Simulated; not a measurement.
# GeCl (quartet): PBE, r2SCAN, PBE0, B3LYP, BHLYP, wB97M-V over vertical spin and charge gaps, cc-pVDZ, part 2 of 3

Gaussian basis; cc-pVDZ, all electrons in the functionals. Earlier steps stand in the parts before.

## Step 15: PBE0, charge 1, triplet

in.yaml

```yaml
crystal:
  periodic: [false, false, false]
  atoms:
    - {symbol: Ge, position_ang: [0.000000, 0.000000, 0.000000]}
    - {symbol: Cl, position_ang: [0.000000, 0.000000, 2.178600]}
basis:
  gaussian: {orbitals: cc-pVDZ}
total_charge: 1
magnetization: {spin_polarized: true, initial_magnetization: 2}
hamiltonian: {xc: {name: PBE0}}
output: {forces: true, orbitals: {seedname: orbitals}}
```

On the command line:

```
dft run in.yaml --threads 1 --pin off --events-out ev --progress --plain --max-ram 4096MiB --backend cpu
```

Output (excerpt; [...] marks lines left out):

```text
Functional definition: PBE0
  name "PBE0"
  cite "Adamo & Barone, J. Chem. Phys. 110, 6158 (1999) doi:10.1063/1.478522"
  cite "Perdew, Burke & Ernzerhof, Phys. Rev. Lett. 77, 3865 (1996) doi:10.1103/PhysRevLett.77.3865"
  parent pbe
[...]
523 factors; integrals over basis functions are off by at most 8.1e-4 eV
[...]
mean field -69017.48748799 eV, -2536.3458834504 hartree, gradient 5.0e-6 eV, S^2 2.007373; 2 other end points of the search recorded, 0 dependent functions left out
[...]
reference -69017.48750860 eV, -2536.3458842078 hartree; 25, 23 occupied and 20, 22 virtual orbitals, 523 factors
Total energy: -69017.48750860 eV, -2536.3458842078 hartree
Atom 0 at     0.000000     0.000000     0.000000 Å, force    -0.000000    -0.000000     0.218835 eV/Å
Atom 1 at     0.000000     0.000000     2.178600 Å, force    -0.000000     0.000000    -0.218835 eV/Å
Dipole moment:    -0.000000     0.000000    -0.423066 e Å
```

It took 2.3 s on 1 thread of AMD EPYC 7R13, shared host.

From the report: ⟨S²⟩ of the determinant 2.007 (pure triplet: 2.00).

From charge 0, quartet: +184.0 kcal/mol.

## Step 16: PBE0, charge 1, quintet

Changes to in.yaml since step 15:

```diff
@@ -8,4 +8,4 @@
 total_charge: 1
-magnetization: {spin_polarized: true, initial_magnetization: 2}
+magnetization: {spin_polarized: true, initial_magnetization: 4}
 hamiltonian: {xc: {name: PBE0}}
-output: {forces: true, orbitals: {seedname: orbitals}}
+output: {orbitals: {seedname: orbitals}}
```

The command is unchanged.

Output (excerpt; [...] marks lines left out):

```text
Functional definition: PBE0
  name "PBE0"
  cite "Adamo & Barone, J. Chem. Phys. 110, 6158 (1999) doi:10.1063/1.478522"
  cite "Perdew, Burke & Ernzerhof, Phys. Rev. Lett. 77, 3865 (1996) doi:10.1103/PhysRevLett.77.3865"
  parent pbe
[...]
523 factors; integrals over basis functions are off by at most 8.1e-4 eV
[...]
mean field -69013.01349752 eV, -2536.1814673333 hartree, gradient 7.2e-5 eV, S^2 6.003879; 0 other end points of the search recorded, 0 dependent functions left out
reference -69013.01351908 eV, -2536.1814681256 hartree; 26, 22 occupied and 19, 23 virtual orbitals, 523 factors
Total energy: -69013.01351908 eV, -2536.1814681256 hartree
```

Wall time 1.3 s (1 thread of AMD EPYC 7R13, shared host).

From the report: ⟨S²⟩ of the determinant 6.004 (pure quintet: 6.00).

From charge 0, quartet: +287.2 kcal/mol.

## Step 17: B3LYP, charge 0, quartet

in.yaml

```yaml
crystal:
  periodic: [false, false, false]
  atoms:
    - {symbol: Ge, position_ang: [0.000000, 0.000000, 0.000000]}
    - {symbol: Cl, position_ang: [0.000000, 0.000000, 2.178600]}
basis:
  gaussian: {orbitals: cc-pVDZ}
magnetization: {spin_polarized: true, initial_magnetization: 3}
hamiltonian: {xc: {name: B3LYP}}
```

Launched as before.

Output (excerpt; [...] marks lines left out):

```text
Functional definition: B3LYP
  name "B3LYP"
  cite "Stephens, Devlin, Chabalowski & Frisch, J. Phys. Chem. 98, 11623 (1994) doi:10.1021/j100096a001"
  cite "Becke, Phys. Rev. A 38, 3098 (1988) doi:10.1103/PhysRevA.38.3098"
  cite "Lee, Yang & Parr, Phys. Rev. B 37, 785 (1988) doi:10.1103/PhysRevB.37.785"
  cite "Vosko, Wilk & Nusair, Can. J. Phys. 58, 1200 (1980) doi:10.1139/p80-159"
[...]
523 factors; integrals over basis functions are off by at most 8.1e-4 eV
[...]
mean field -69038.12639808 eV, -2537.1043494065 hartree, gradient 4.2e-5 eV, S^2 3.752809; 1 other end points of the search recorded, 0 dependent functions left out
reference -69038.12657316 eV, -2537.1043558409 hartree; 26, 23 occupied and 19, 22 virtual orbitals, 523 factors
Total energy: -69038.12657316 eV, -2537.1043558409 hartree
```

Run time: 1.3 s. Hardware: 1 thread of AMD EPYC 7R13, shared host.

From the report: ⟨S²⟩ of the determinant 3.753 (pure quartet: 3.75).

## Step 18: B3LYP, charge 0, doublet

Changes to in.yaml since step 17:

```diff
@@ -7,3 +7,3 @@
   gaussian: {orbitals: cc-pVDZ}
-magnetization: {spin_polarized: true, initial_magnetization: 3}
+magnetization: {spin_polarized: true, initial_magnetization: 1}
 hamiltonian: {xc: {name: B3LYP}}
```

The command is unchanged.

Output (excerpt; [...] marks lines left out):

```text
Functional definition: B3LYP
  name "B3LYP"
  cite "Stephens, Devlin, Chabalowski & Frisch, J. Phys. Chem. 98, 11623 (1994) doi:10.1021/j100096a001"
  cite "Becke, Phys. Rev. A 38, 3098 (1988) doi:10.1103/PhysRevA.38.3098"
  cite "Lee, Yang & Parr, Phys. Rev. B 37, 785 (1988) doi:10.1103/PhysRevB.37.785"
  cite "Vosko, Wilk & Nusair, Can. J. Phys. 58, 1200 (1980) doi:10.1139/p80-159"
[...]
523 factors; integrals over basis functions are off by at most 8.1e-4 eV
[...]
mean field -69041.82393142 eV, -2537.2402312506 hartree, gradient 4.4e-5 eV, S^2 0.752361; 1 other end points of the search recorded, 0 dependent functions left out
reference -69041.82410311 eV, -2537.2402375603 hartree; 25, 24 occupied and 20, 21 virtual orbitals, 523 factors
Total energy: -69041.82410311 eV, -2537.2402375603 hartree
```

Run time: 1.6 s. Hardware: 1 thread of AMD EPYC 7R13, shared host.

From the report: ⟨S²⟩ of the determinant 0.752 (pure doublet: 0.75).

From charge 0, quartet: -85.3 kcal/mol.

## Step 19: B3LYP, charge 0, sextet

Changes to in.yaml since step 18:

```diff
@@ -7,3 +7,3 @@
   gaussian: {orbitals: cc-pVDZ}
-magnetization: {spin_polarized: true, initial_magnetization: 1}
+magnetization: {spin_polarized: true, initial_magnetization: 5}
 hamiltonian: {xc: {name: B3LYP}}
```

Launched as before.

Output (excerpt; [...] marks lines left out):

```text
Functional definition: B3LYP
  name "B3LYP"
  cite "Stephens, Devlin, Chabalowski & Frisch, J. Phys. Chem. 98, 11623 (1994) doi:10.1021/j100096a001"
  cite "Becke, Phys. Rev. A 38, 3098 (1988) doi:10.1103/PhysRevA.38.3098"
  cite "Lee, Yang & Parr, Phys. Rev. B 37, 785 (1988) doi:10.1103/PhysRevB.37.785"
  cite "Vosko, Wilk & Nusair, Can. J. Phys. 58, 1200 (1980) doi:10.1139/p80-159"
[...]
523 factors; integrals over basis functions are off by at most 8.1e-4 eV
[...]
mean field -69030.64179627 eV, -2536.8292953633 hartree, gradient 1.7e-5 eV, S^2 8.752757; 0 other end points of the search recorded, 0 dependent functions left out
reference -69030.64195190 eV, -2536.8293010828 hartree; 27, 22 occupied and 18, 23 virtual orbitals, 523 factors
Total energy: -69030.64195190 eV, -2536.8293010828 hartree
```

Wall time 1.2 s (1 thread of AMD EPYC 7R13, shared host).

From the report: ⟨S²⟩ of the determinant 8.753 (pure sextet: 8.75).

From charge 0, quartet: +172.6 kcal/mol.

## Step 20: B3LYP, charge 1, triplet

Changes to in.yaml since step 19:

```diff
@@ -7,3 +7,4 @@
   gaussian: {orbitals: cc-pVDZ}
-magnetization: {spin_polarized: true, initial_magnetization: 5}
+total_charge: 1
+magnetization: {spin_polarized: true, initial_magnetization: 2}
 hamiltonian: {xc: {name: B3LYP}}
```

Launched as before.

Output (excerpt; [...] marks lines left out):

```text
Functional definition: B3LYP
  name "B3LYP"
  cite "Stephens, Devlin, Chabalowski & Frisch, J. Phys. Chem. 98, 11623 (1994) doi:10.1021/j100096a001"
  cite "Becke, Phys. Rev. A 38, 3098 (1988) doi:10.1103/PhysRevA.38.3098"
  cite "Lee, Yang & Parr, Phys. Rev. B 37, 785 (1988) doi:10.1103/PhysRevB.37.785"
  cite "Vosko, Wilk & Nusair, Can. J. Phys. 58, 1200 (1980) doi:10.1139/p80-159"
[...]
523 factors; integrals over basis functions are off by at most 8.1e-4 eV
[...]
mean field -69030.34193622 eV, -2536.8182757097 hartree, gradient 2.9e-6 eV, S^2 2.005254; 6 other end points of the search recorded, 0 dependent functions left out
reference -69030.34211375 eV, -2536.8182822339 hartree; 25, 23 occupied and 20, 22 virtual orbitals, 523 factors
Total energy: -69030.34211375 eV, -2536.8182822339 hartree
```

It took 3.4 s on 1 thread of AMD EPYC 7R13, shared host.

From the report: ⟨S²⟩ of the determinant 2.005 (pure triplet: 2.00).

From charge 0, quartet: +179.5 kcal/mol.

## Step 21: B3LYP, charge 1, quintet

Changes to in.yaml since step 20:

```diff
@@ -8,3 +8,3 @@
 total_charge: 1
-magnetization: {spin_polarized: true, initial_magnetization: 2}
+magnetization: {spin_polarized: true, initial_magnetization: 4}
 hamiltonian: {xc: {name: B3LYP}}
```

Launched as before.

Output (excerpt; [...] marks lines left out):

```text
Functional definition: B3LYP
  name "B3LYP"
  cite "Stephens, Devlin, Chabalowski & Frisch, J. Phys. Chem. 98, 11623 (1994) doi:10.1021/j100096a001"
  cite "Becke, Phys. Rev. A 38, 3098 (1988) doi:10.1103/PhysRevA.38.3098"
  cite "Lee, Yang & Parr, Phys. Rev. B 37, 785 (1988) doi:10.1103/PhysRevB.37.785"
  cite "Vosko, Wilk & Nusair, Can. J. Phys. 58, 1200 (1980) doi:10.1139/p80-159"
[...]
523 factors; integrals over basis functions are off by at most 8.1e-4 eV
[...]
mean field -69025.56411767 eV, -2536.6426941165 hartree, gradient 6.3e-5 eV, S^2 6.003234; 0 other end points of the search recorded, 0 dependent functions left out
reference -69025.56429755 eV, -2536.6427007271 hartree; 26, 22 occupied and 19, 23 virtual orbitals, 523 factors
Total energy: -69025.56429755 eV, -2536.6427007271 hartree
```

Wall time 1.2 s (1 thread of AMD EPYC 7R13, shared host).

From the report: ⟨S²⟩ of the determinant 6.003 (pure quintet: 6.00).

From charge 0, quartet: +289.7 kcal/mol.

## Step 22: BHLYP, charge 0, quartet

in.yaml

```yaml
crystal:
  periodic: [false, false, false]
  atoms:
    - {symbol: Ge, position_ang: [0.000000, 0.000000, 0.000000]}
    - {symbol: Cl, position_ang: [0.000000, 0.000000, 2.178600]}
basis:
  gaussian: {orbitals: cc-pVDZ}
magnetization: {spin_polarized: true, initial_magnetization: 3}
hamiltonian: {xc: {name: BHLYP}}
```

The command is unchanged.

Output (excerpt; [...] marks lines left out):

```text
Functional definition: BHLYP
  name "BHLYP"
  cite "Becke, J. Chem. Phys. 98, 1372 (1993) doi:10.1063/1.464304"
  cite "Becke, Phys. Rev. A 38, 3098 (1988) doi:10.1103/PhysRevA.38.3098"
  cite "Lee, Yang & Parr, Phys. Rev. B 37, 785 (1988) doi:10.1103/PhysRevB.37.785"
[...]
523 factors; integrals over basis functions are off by at most 8.1e-4 eV
[...]
mean field -69036.14864271 eV, -2537.0316682373 hartree, gradient 7.0e-5 eV, S^2 3.756274; 1 other end points of the search recorded, 0 dependent functions left out
reference -69036.14876138 eV, -2537.0316725983 hartree; 26, 23 occupied and 19, 22 virtual orbitals, 523 factors
Total energy: -69036.14876138 eV, -2537.0316725983 hartree
```

Wall time 1.4 s (1 thread of AMD EPYC 7R13, shared host).

From the report: ⟨S²⟩ of the determinant 3.756 (pure quartet: 3.75).

## Step 23: BHLYP, charge 1, quintet

Changes to in.yaml since step 22:

```diff
@@ -7,3 +7,4 @@
   gaussian: {orbitals: cc-pVDZ}
-magnetization: {spin_polarized: true, initial_magnetization: 3}
+total_charge: 1
+magnetization: {spin_polarized: true, initial_magnetization: 4}
 hamiltonian: {xc: {name: BHLYP}}
```

Same command.

Output (excerpt; [...] marks lines left out):

```text
Functional definition: BHLYP
  name "BHLYP"
  cite "Becke, J. Chem. Phys. 98, 1372 (1993) doi:10.1063/1.464304"
  cite "Becke, Phys. Rev. A 38, 3098 (1988) doi:10.1103/PhysRevA.38.3098"
  cite "Lee, Yang & Parr, Phys. Rev. B 37, 785 (1988) doi:10.1103/PhysRevB.37.785"
[...]
523 factors; integrals over basis functions are off by at most 8.1e-4 eV
[...]
mean field -69023.87164313 eV, -2536.5804968245 hartree, gradient 2.2e-5 eV, S^2 6.005390; 0 other end points of the search recorded, 0 dependent functions left out
reference -69023.87176517 eV, -2536.5805013094 hartree; 26, 22 occupied and 19, 23 virtual orbitals, 523 factors
Total energy: -69023.87176517 eV, -2536.5805013094 hartree
```

Wall time 1.4 s (1 thread of AMD EPYC 7R13, shared host).

From the report: ⟨S²⟩ of the determinant 6.005 (pure quintet: 6.00).

From charge 0, quartet: +283.1 kcal/mol.

## Step 24: wB97M-V, charge 0, quartet

in.yaml

```yaml
crystal:
  periodic: [false, false, false]
  atoms:
    - {symbol: Ge, position_ang: [0.000000, 0.000000, 0.000000]}
    - {symbol: Cl, position_ang: [0.000000, 0.000000, 2.178600]}
basis:
  gaussian: {orbitals: cc-pVDZ}
magnetization: {spin_polarized: true, initial_magnetization: 3}
hamiltonian: {xc: {name: wB97M-V}}
output: {forces: true, orbitals: {seedname: orbitals}}
```

Launched as before.

Output:

```text
Functional definition: wB97M-V
  name "wB97M-V"
  cite "Mardirossian & Head-Gordon, J. Chem. Phys. 144, 214110 (2016) doi:10.1063/1.4952647"
  cite "Becke, J. Chem. Phys. 107, 8554 (1997) doi:10.1063/1.475007"
  cite "Vydrov & Van Voorhis, J. Chem. Phys. 133, 244103 (2010) doi:10.1063/1.3521275"
  # Of w^i u^j: cxij and so on, Table III.
  parameter omega = 0.3/bohr
  parameter cx = 0.15
  parameter cx01 = 1.007
  parameter cx10 = 0.259
  parameter css00 = 0.443
  parameter css04 = -1.437
  parameter css10 = -4.535
  parameter css20 = -3.390
  parameter css43 = 4.278
  parameter cos00 = 1.000
  parameter cos10 = 1.358
  parameter cos20 = 2.924
  parameter cos21 = -8.812
  parameter cos60 = -1.390
  parameter cos61 = 9.142
  parameter b = 6.0
  parameter c = 0.01
  gx(w, u) = 1 - cx + cx01*u + cx10*w
  gss(w, u) = css00 + css04*u^4 + css10*w + css20*w^2 + css43*w^4*u^3
  gos(w, u) = cos00 + cos10*w + (cos20 + cos21*u)*w^2 + (cos60 + cos61*u)*w^6
  exchange = spin_sum(e_x_unif_sr(omega)*gx(b97_w, b97_u_x)) + cx*exact_x_sr(omega) + exact_x_lr(omega)
  correlation = spin_sum(e_c_pw_mod_same_spin*gss(b97_w, b97_u_same))
      + integral(e_c_pw_mod_opposite_spin*gos(b97_w_opposite, b97_u_opposite)) + vv10(b, c)
523 factors; integrals over basis functions are off by at most 8.1e-4 eV
121 factors; integrals over basis functions are off by at most 2.7e-5 eV
mean field evaluation 1: about -69032.4983 eV, gradient 4.8e0 eV
mean field evaluation 2: about -69032.7994 eV, gradient 1.9e0 eV
mean field evaluation 4: about -69032.8772 eV, gradient 3.9e-1 eV
mean field evaluation 8: about -69032.8974 eV, gradient 1.5e-2 eV
mean field evaluation 16: about -69032.8974 eV, gradient 5.2e-5 eV
mean field -69032.89737992 eV, -2536.9121865335 hartree, gradient 5.2e-5 eV, S^2 3.754025; 1 other end points of the search recorded, 0 dependent functions left out
the calculation of the forces begins
reference -69032.89740423 eV, -2536.9121874269 hartree; 26, 23 occupied and 19, 22 virtual orbitals, 523 factors
Total energy: -69032.89740423 eV, -2536.9121874269 hartree
Atom 0 at     0.000000     0.000000     0.000000 Å, force    -0.000000    -0.000000    -0.466209 eV/Å
Atom 1 at     0.000000     0.000000     2.178600 Å, force     0.000000     0.000000     0.466209 eV/Å
Dipole moment:    -0.000000     0.000000    -0.183244 e Å
```

Wall time 4.8 s (1 thread of AMD EPYC 7R13, shared host).

From the report: ⟨S²⟩ of the determinant 3.754 (pure quartet: 3.75).

## Step 25: wB97M-V, charge 0, doublet

Changes to in.yaml since step 24:

```diff
@@ -7,3 +7,3 @@
   gaussian: {orbitals: cc-pVDZ}
-magnetization: {spin_polarized: true, initial_magnetization: 3}
+magnetization: {spin_polarized: true, initial_magnetization: 1}
 hamiltonian: {xc: {name: wB97M-V}}
```

The command is unchanged.

Output:

```text
Functional definition: wB97M-V
  name "wB97M-V"
  cite "Mardirossian & Head-Gordon, J. Chem. Phys. 144, 214110 (2016) doi:10.1063/1.4952647"
  cite "Becke, J. Chem. Phys. 107, 8554 (1997) doi:10.1063/1.475007"
  cite "Vydrov & Van Voorhis, J. Chem. Phys. 133, 244103 (2010) doi:10.1063/1.3521275"
  # Of w^i u^j: cxij and so on, Table III.
  parameter omega = 0.3/bohr
  parameter cx = 0.15
  parameter cx01 = 1.007
  parameter cx10 = 0.259
  parameter css00 = 0.443
  parameter css04 = -1.437
  parameter css10 = -4.535
  parameter css20 = -3.390
  parameter css43 = 4.278
  parameter cos00 = 1.000
  parameter cos10 = 1.358
  parameter cos20 = 2.924
  parameter cos21 = -8.812
  parameter cos60 = -1.390
  parameter cos61 = 9.142
  parameter b = 6.0
  parameter c = 0.01
  gx(w, u) = 1 - cx + cx01*u + cx10*w
  gss(w, u) = css00 + css04*u^4 + css10*w + css20*w^2 + css43*w^4*u^3
  gos(w, u) = cos00 + cos10*w + (cos20 + cos21*u)*w^2 + (cos60 + cos61*u)*w^6
  exchange = spin_sum(e_x_unif_sr(omega)*gx(b97_w, b97_u_x)) + cx*exact_x_sr(omega) + exact_x_lr(omega)
  correlation = spin_sum(e_c_pw_mod_same_spin*gss(b97_w, b97_u_same))
      + integral(e_c_pw_mod_opposite_spin*gos(b97_w_opposite, b97_u_opposite)) + vv10(b, c)
523 factors; integrals over basis functions are off by at most 8.1e-4 eV
121 factors; integrals over basis functions are off by at most 2.7e-5 eV
mean field evaluation 1: about -69035.8814 eV, gradient 9.1e0 eV
mean field evaluation 2: about -69036.1735 eV, gradient 7.6e0 eV
mean field evaluation 4: about -69036.5029 eV, gradient 1.8e-1 eV
mean field evaluation 8: about -69036.5136 eV, gradient 6.2e-3 eV
mean field evaluation 16: about -69036.5136 eV, gradient 3.2e-5 eV
mean field -69036.51357781 eV, -2537.0450793549 hartree, gradient 3.2e-5 eV, S^2 0.752585; 0 other end points of the search recorded, 0 dependent functions left out
the calculation of the forces begins
reference -69036.51360374 eV, -2537.0450803080 hartree; 25, 24 occupied and 20, 21 virtual orbitals, 523 factors
Total energy: -69036.51360374 eV, -2537.0450803080 hartree
Atom 0 at     0.000000     0.000000     0.000000 Å, force    -0.000000    -0.000000    -0.210336 eV/Å
Atom 1 at     0.000000     0.000000     2.178600 Å, force     0.000000     0.000000     0.210336 eV/Å
Dipole moment:     0.000000     0.000000    -0.383845 e Å
```

It took 5.5 s on 1 thread of AMD EPYC 7R13, shared host.

From the report: ⟨S²⟩ of the determinant 0.753 (pure doublet: 0.75).

From charge 0, quartet: -83.4 kcal/mol.

(Continued in part 3 of 3.)
